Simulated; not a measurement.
# C8H20Si: a spread of methods and bases, part 2 of 2

Gaussian basis; the settings change from run to run. Earlier steps stand in the parts before.

## 8. RPBE/def2-TZVPD

This run has D3(BJ) dispersion.

Contents of in.yaml:

```yaml
crystal:
  periodic: [false, false, false]
  atoms:
    - {symbol: C, position_ang: [0.197914, 0.892485, -2.725356]}
    - {symbol: C, position_ang: [0.483377, 1.292259, -1.280964]}
    - {symbol: Si, position_ang: [-0.004404, -0.000213, 0.000643]}
    - {symbol: C, position_ang: [-1.854129, -0.345274, -0.101969]}
    - {symbol: C, position_ang: [-2.741066, 0.871982, 0.141391]}
    - {symbol: C, position_ang: [0.434358, 0.662377, 1.709283]}
    - {symbol: C, position_ang: [0.097826, -0.280355, 2.860623]}
    - {symbol: C, position_ang: [0.919178, -1.610481, -0.323193]}
    - {symbol: C, position_ang: [2.439281, -1.490219, -0.274340]}
    - {symbol: H, position_ang: [0.736298, -0.017965, -3.002888]}
    - {symbol: H, position_ang: [0.494016, 1.672328, -3.432306]}
    - {symbol: H, position_ang: [-0.866298, 0.697757, -2.884648]}
    - {symbol: H, position_ang: [-0.036523, 2.226645, -1.038785]}
    - {symbol: H, position_ang: [1.549865, 1.513008, -1.154958]}
    - {symbol: H, position_ang: [-2.067441, -0.775908, -1.087396]}
    - {symbol: H, position_ang: [-2.094338, -1.136374, 0.618096]}
    - {symbol: H, position_ang: [-2.570996, 1.299961, 1.133223]}
    - {symbol: H, position_ang: [-2.545072, 1.662912, -0.587868]}
    - {symbol: H, position_ang: [-3.803932, 0.624455, 0.073175]}
    - {symbol: H, position_ang: [-0.078146, 1.621910, 1.845832]}
    - {symbol: H, position_ang: [1.504293, 0.901463, 1.718566]}
    - {symbol: H, position_ang: [0.625045, -1.233641, 2.765171]}
    - {symbol: H, position_ang: [0.369679, 0.144585, 3.830740]}
    - {symbol: H, position_ang: [-0.971557, -0.506458, 2.894018]}
    - {symbol: H, position_ang: [0.602864, -1.995571, -1.299745]}
    - {symbol: H, position_ang: [0.576335, -2.353674, 0.406275]}
    - {symbol: H, position_ang: [2.782323, -1.138780, 0.702719]}
    - {symbol: H, position_ang: [2.932232, -2.447256, -0.465869]}
    - {symbol: H, position_ang: [2.809221, -0.780258, -1.019274]}
basis:
  gaussian: {orbitals: def2-TZVPD}
hamiltonian: {xc: {name: RPBE}, dispersion: d3bj}
output: {forces: true}
```

On the command line:

```console
$ dft run in.yaml --threads 4 --pin off --events-out ev --progress --plain --max-ram 46080MiB --backend cuda --devices 0, --max-vram 37GiB
```

Output, cut to the lines that bear on the results:

```text
Functional definition: RPBE
  name "RPBE"
  cite "Hammer, Hansen & Nørskov, Phys. Rev. B 59, 7413 (1999) doi:10.1103/PhysRevB.59.7413"
  cite "Perdew, Burke & Ernzerhof, Phys. Rev. Lett. 77, 3865 (1996) doi:10.1103/PhysRevLett.77.3865"
[...]
2687 factors; their error is unknown
[...]
mean field -16504.48582355 eV, -606.5286668733 hartree, gradient 2.8e-5 eV, S^2 0.000000; 0 other end points of the search recorded, 0 dependent functions left out
[...]
reference -16504.48589403 eV, -606.5286694634 hartree; 41, 41 occupied and 478, 478 virtual orbitals, 2687 factors
Total energy: -16507.89497951 eV, -606.6539510438 hartree
Atom 0 at     0.197914     0.892485    -2.725356 Å, force    -0.027929    -0.055190    -0.044088 eV/Å
Atom 1 at     0.483377     1.292259    -1.280964 Å, force     0.010968     0.004690     0.119478 eV/Å
[...]
Atom 19 at    -0.078146     1.621910     1.845832 Å, force    -0.114949     0.175417     0.004082 eV/Å
Atom 20 at     1.504293     0.901463     1.718566 Å, force     0.206618     0.028904    -0.021780 eV/Å
Atom 21 at     0.625045    -1.233641     2.765171 Å, force     0.114476    -0.200324    -0.044121 eV/Å
Atom 22 at     0.369679     0.144585     3.830740 Å, force     0.066560     0.105863     0.230161 eV/Å
Atom 23 at    -0.971557    -0.506458     2.894018 Å, force    -0.230640    -0.043257    -0.016438 eV/Å
Atom 24 at     0.602864    -1.995571    -1.299745 Å, force    -0.070321    -0.046928    -0.191771 eV/Å
Atom 25 at     0.576335    -2.353674     0.406275 Å, force    -0.075624    -0.119613     0.154849 eV/Å
Atom 26 at     2.782323    -1.138780     0.702719 Å, force     0.051883     0.085157     0.212808 eV/Å
Atom 27 at     2.932232    -2.447256    -0.465869 Å, force     0.113771    -0.231301    -0.046686 eV/Å
Atom 28 at     2.809221    -0.780258    -1.019274 Å, force     0.057622     0.163134    -0.159171 eV/Å
Dipole moment:    -0.000139     0.000068    -0.000033 e Å
```

Wall time 3.2 s (1 × H100 (card shared with other runs) with 4 threads of AMD EPYC 7R13, shared host); peak host memory 1.1 GiB.

Largest force 0.262 eV/Å, dipole 0.00 D.

## 9. BHLYP/cc-pVDZ

This run has coordinates scaled by 1.05, finite nuclei, D4 dispersion.

Contents of in.yaml:

```yaml
crystal:
  periodic: [false, false, false]
  atoms:
    - {symbol: C, position_ang: [0.207810, 0.937109, -2.861623]}
    - {symbol: C, position_ang: [0.507545, 1.356872, -1.345012]}
    - {symbol: Si, position_ang: [-0.004624, -0.000224, 0.000675]}
    - {symbol: C, position_ang: [-1.946836, -0.362537, -0.107068]}
    - {symbol: C, position_ang: [-2.878119, 0.915581, 0.148460]}
    - {symbol: C, position_ang: [0.456076, 0.695496, 1.794747]}
    - {symbol: C, position_ang: [0.102717, -0.294373, 3.003654]}
    - {symbol: C, position_ang: [0.965137, -1.691005, -0.339352]}
    - {symbol: C, position_ang: [2.561245, -1.564730, -0.288057]}
    - {symbol: H, position_ang: [0.773113, -0.018864, -3.153032]}
    - {symbol: H, position_ang: [0.518717, 1.755945, -3.603921]}
    - {symbol: H, position_ang: [-0.909613, 0.732645, -3.028880]}
    - {symbol: H, position_ang: [-0.038350, 2.337978, -1.090725]}
    - {symbol: H, position_ang: [1.627358, 1.588659, -1.212705]}
    - {symbol: H, position_ang: [-2.170813, -0.814704, -1.141766]}
    - {symbol: H, position_ang: [-2.199055, -1.193193, 0.649001]}
    - {symbol: H, position_ang: [-2.699546, 1.364959, 1.189884]}
    - {symbol: H, position_ang: [-2.672325, 1.746058, -0.617261]}
    - {symbol: H, position_ang: [-3.994129, 0.655678, 0.076833]}
    - {symbol: H, position_ang: [-0.082053, 1.703005, 1.938124]}
    - {symbol: H, position_ang: [1.579507, 0.946536, 1.804495]}
    - {symbol: H, position_ang: [0.656297, -1.295323, 2.903430]}
    - {symbol: H, position_ang: [0.388163, 0.151814, 4.022277]}
    - {symbol: H, position_ang: [-1.020135, -0.531781, 3.038719]}
    - {symbol: H, position_ang: [0.633007, -2.095349, -1.364733]}
    - {symbol: H, position_ang: [0.605152, -2.471358, 0.426589]}
    - {symbol: H, position_ang: [2.921439, -1.195719, 0.737855]}
    - {symbol: H, position_ang: [3.078844, -2.569619, -0.489163]}
    - {symbol: H, position_ang: [2.949682, -0.819271, -1.070238]}
basis:
  gaussian: {orbitals: cc-pVDZ, nuclear_model: gaussian}
hamiltonian: {xc: {name: BHLYP}, dispersion: d4}
```

On the command line:

```console
$ dft run in.yaml --threads 4 --pin off --events-out ev --progress --plain --max-ram 46080MiB --backend cpu
```

Output:

```text
Functional definition: BHLYP
  name "BHLYP"
  cite "Becke, J. Chem. Phys. 98, 1372 (1993) doi:10.1063/1.464304"
  cite "Becke, Phys. Rev. A 38, 3098 (1988) doi:10.1103/PhysRevA.38.3098"
  cite "Lee, Yang & Parr, Phys. Rev. B 37, 785 (1988) doi:10.1103/PhysRevB.37.785"
  parameter a = 0.5
  exchange = (1 - a)*b88_x + a*exact_x
  correlation = lyp_c
3101 factors; their error is unknown
mean field evaluation 1: about -16483.8718 eV, gradient 6.3e1 eV
mean field evaluation 2: about -16486.5009 eV, gradient 5.4e1 eV
mean field evaluation 4: about -16494.1526 eV, gradient 6.5e-1 eV
mean field evaluation 8: about -16494.2866 eV, gradient 3.3e-1 eV
mean field evaluation 16: about -16494.2869 eV, gradient 3.3e-5 eV
mean field -16494.28689357 eV, -606.1538631094 hartree, gradient 3.3e-5 eV, S^2 0.000000; 0 other end points of the search recorded, 0 dependent functions left out
reference -16494.28712631 eV, -606.1538716624 hartree; 41, 41 occupied and 189, 189 virtual orbitals, 3101 factors
Total energy: -16495.12543385 eV, -606.1846788965 hartree
```

Wall time 4 s (4 threads of AMD EPYC 7R13, shared host); peak memory 0.95 GiB.

## 10. LC-wPBE/ANO-RCC-VTZP

Options: atoms shaken by 0.15 Å, a point charge of 1.00 e beside it.

Contents of in.yaml:

```yaml
crystal:
  periodic: [false, false, false]
  atoms:
    - {symbol: C, position_ang: [0.152698, 1.020389, -2.457521]}
    - {symbol: C, position_ang: [0.265089, 1.337656, -1.444453]}
    - {symbol: Si, position_ang: [0.435428, 0.188601, 0.013925]}
    - {symbol: C, position_ang: [-1.527597, -0.541562, 0.196795]}
    - {symbol: C, position_ang: [-2.649889, 0.906673, 0.046247]}
    - {symbol: C, position_ang: [0.692518, 0.907389, 1.709247]}
    - {symbol: C, position_ang: [0.085169, -0.547600, 2.916336]}
    - {symbol: C, position_ang: [1.050523, -1.601901, -0.185674]}
    - {symbol: C, position_ang: [2.722991, -1.300397, -0.226947]}
    - {symbol: H, position_ang: [0.902233, 0.047234, -3.076275]}
    - {symbol: H, position_ang: [0.234323, 1.841508, -3.335006]}
    - {symbol: H, position_ang: [-0.992134, 0.798417, -2.811538]}
    - {symbol: H, position_ang: [0.038589, 2.214788, -1.125040]}
    - {symbol: H, position_ang: [1.625931, 1.373930, -0.936224]}
    - {symbol: H, position_ang: [-2.204795, -0.698466, -0.947229]}
    - {symbol: H, position_ang: [-2.307877, -1.283150, 0.471590]}
    - {symbol: H, position_ang: [-2.256045, 1.145717, 1.125683]}
    - {symbol: H, position_ang: [-2.610424, 1.872430, -0.543238]}
    - {symbol: H, position_ang: [-3.764688, 0.703976, 0.226355]}
    - {symbol: H, position_ang: [-0.127678, 1.218442, 2.080181]}
    - {symbol: H, position_ang: [1.224725, 1.010629, 1.816903]}
    - {symbol: H, position_ang: [0.627076, -1.029863, 2.954622]}
    - {symbol: H, position_ang: [0.425094, 0.126344, 3.805744]}
    - {symbol: H, position_ang: [-0.965949, -0.315930, 3.031931]}
    - {symbol: H, position_ang: [0.430194, -1.961536, -1.193902]}
    - {symbol: H, position_ang: [0.594266, -2.343531, 0.387619]}
    - {symbol: H, position_ang: [2.710951, -0.995819, 0.415381]}
    - {symbol: H, position_ang: [2.928342, -2.760852, -0.414753]}
    - {symbol: H, position_ang: [2.814325, -0.666914, -0.909693]}
basis:
  gaussian: {orbitals: ANO-RCC-VTZP, point_charges: [{charge: 1.00, position_ang: [5.990, -0.404, -0.842]}]}
hamiltonian: {xc: {name: LC-wPBE}}
```

On the command line:

```console
$ dft run in.yaml --threads 4 --pin off --events-out ev --progress --plain --max-ram 46080MiB --backend cuda --devices 0, --max-vram 37GiB
```

Output, cut to the lines that bear on the results:

```text
Functional definition: LC-wPBE
  name "LC-wPBE"
  cite "Vydrov & Scuseria, J. Chem. Phys. 125, 234109 (2006) doi:10.1063/1.2409292"
  cite "Heyd & Scuseria, J. Chem. Phys. 120, 7274 (2004) doi:10.1063/1.1668634"
  cite "Ernzerhof & Perdew, J. Chem. Phys. 109, 3313 (1998) doi:10.1063/1.476928"
  cite "Perdew, Burke & Ernzerhof, Phys. Rev. Lett. 77, 3865 (1996) doi:10.1103/PhysRevLett.77.3865"
  parent pbe
[...]
3217 factors; their error is unknown
1425 factors; integrals over basis functions are off by at most 2.2e-5 eV
[...]
mean field -16468.65258660 eV, -605.2118197039 hartree, gradient 8.2e-5 eV, S^2 0.000000; 0 other end points of the search recorded, 0 dependent functions left out
reference -16468.65258665 eV, -605.2118197056 hartree; 41, 41 occupied and 513, 513 virtual orbitals, 3217 factors
Total energy: -16468.65258665 eV, -605.2118197056 hartree
Relativity: scalar
```

It took 13 s on 1 × H100 (card shared with other runs) with 4 threads of AMD EPYC 7R13, shared host; peak host memory 1.7 GiB.

## 11. All runs side by side

```
                level  charge  multiplicity               geometry  functions  energy (eV)   time
   PBEsol/aug-cc-pVDZ       0             1                relaxed        391   -16432.357  3.7 s
   CAM-B3LYP/def2-SVP       0             1                relaxed        230   -16487.963   10 s
    r2SCAN0/def2-SVPD       0             1                relaxed        344   -16486.709  2.3 s
       PBEsol/cc-pVTZ       0             1                relaxed        554   -16435.254  2.9 s
      B97/aug-cc-pVDZ       0             1                 scaled        391   -16491.762  4.7 s
B2GP-PLYP/aug-cc-pVDZ      -1             2  relaxed, point charge        391   -16491.536   26 s
      RPBE/def2-TZVPD       0             1                relaxed        519   -16507.895  3.2 s
        BHLYP/cc-pVDZ       0             1                 scaled        230   -16495.125    4 s
 LC-wPBE/ANO-RCC-VTZP       0             1   shaken, point charge        554   -16468.653   13 s
```

## 12. Summary of results

What follows sums up all 2 parts.

| quantity | value |
| --- | --- |
| runs | 9 |
| quickest | r2SCAN0/def2-SVPD, 2.3 s |
| slowest | B2GP-PLYP/aug-cc-pVDZ, 26 s |
| spread of total energies, same state and geometry | 75.5 eV |
| dipole, same state and geometry | 0.00 to 0.00 D |

**Reading.** B2GP-PLYP/aug-cc-pVDZ took 12 times as long as r2SCAN0/def2-SVPD. The jobs differ in tasks and options as well as level. Total energies at one charge and spin differ by 76 eV between levels, so only differences within one level mean anything. At the PBE0-D4/def2-TZVP geometry and in the same state, runs without warnings or point charges leave forces up to 0.55 eV/Å (PBEsol/aug-cc-pVDZ).
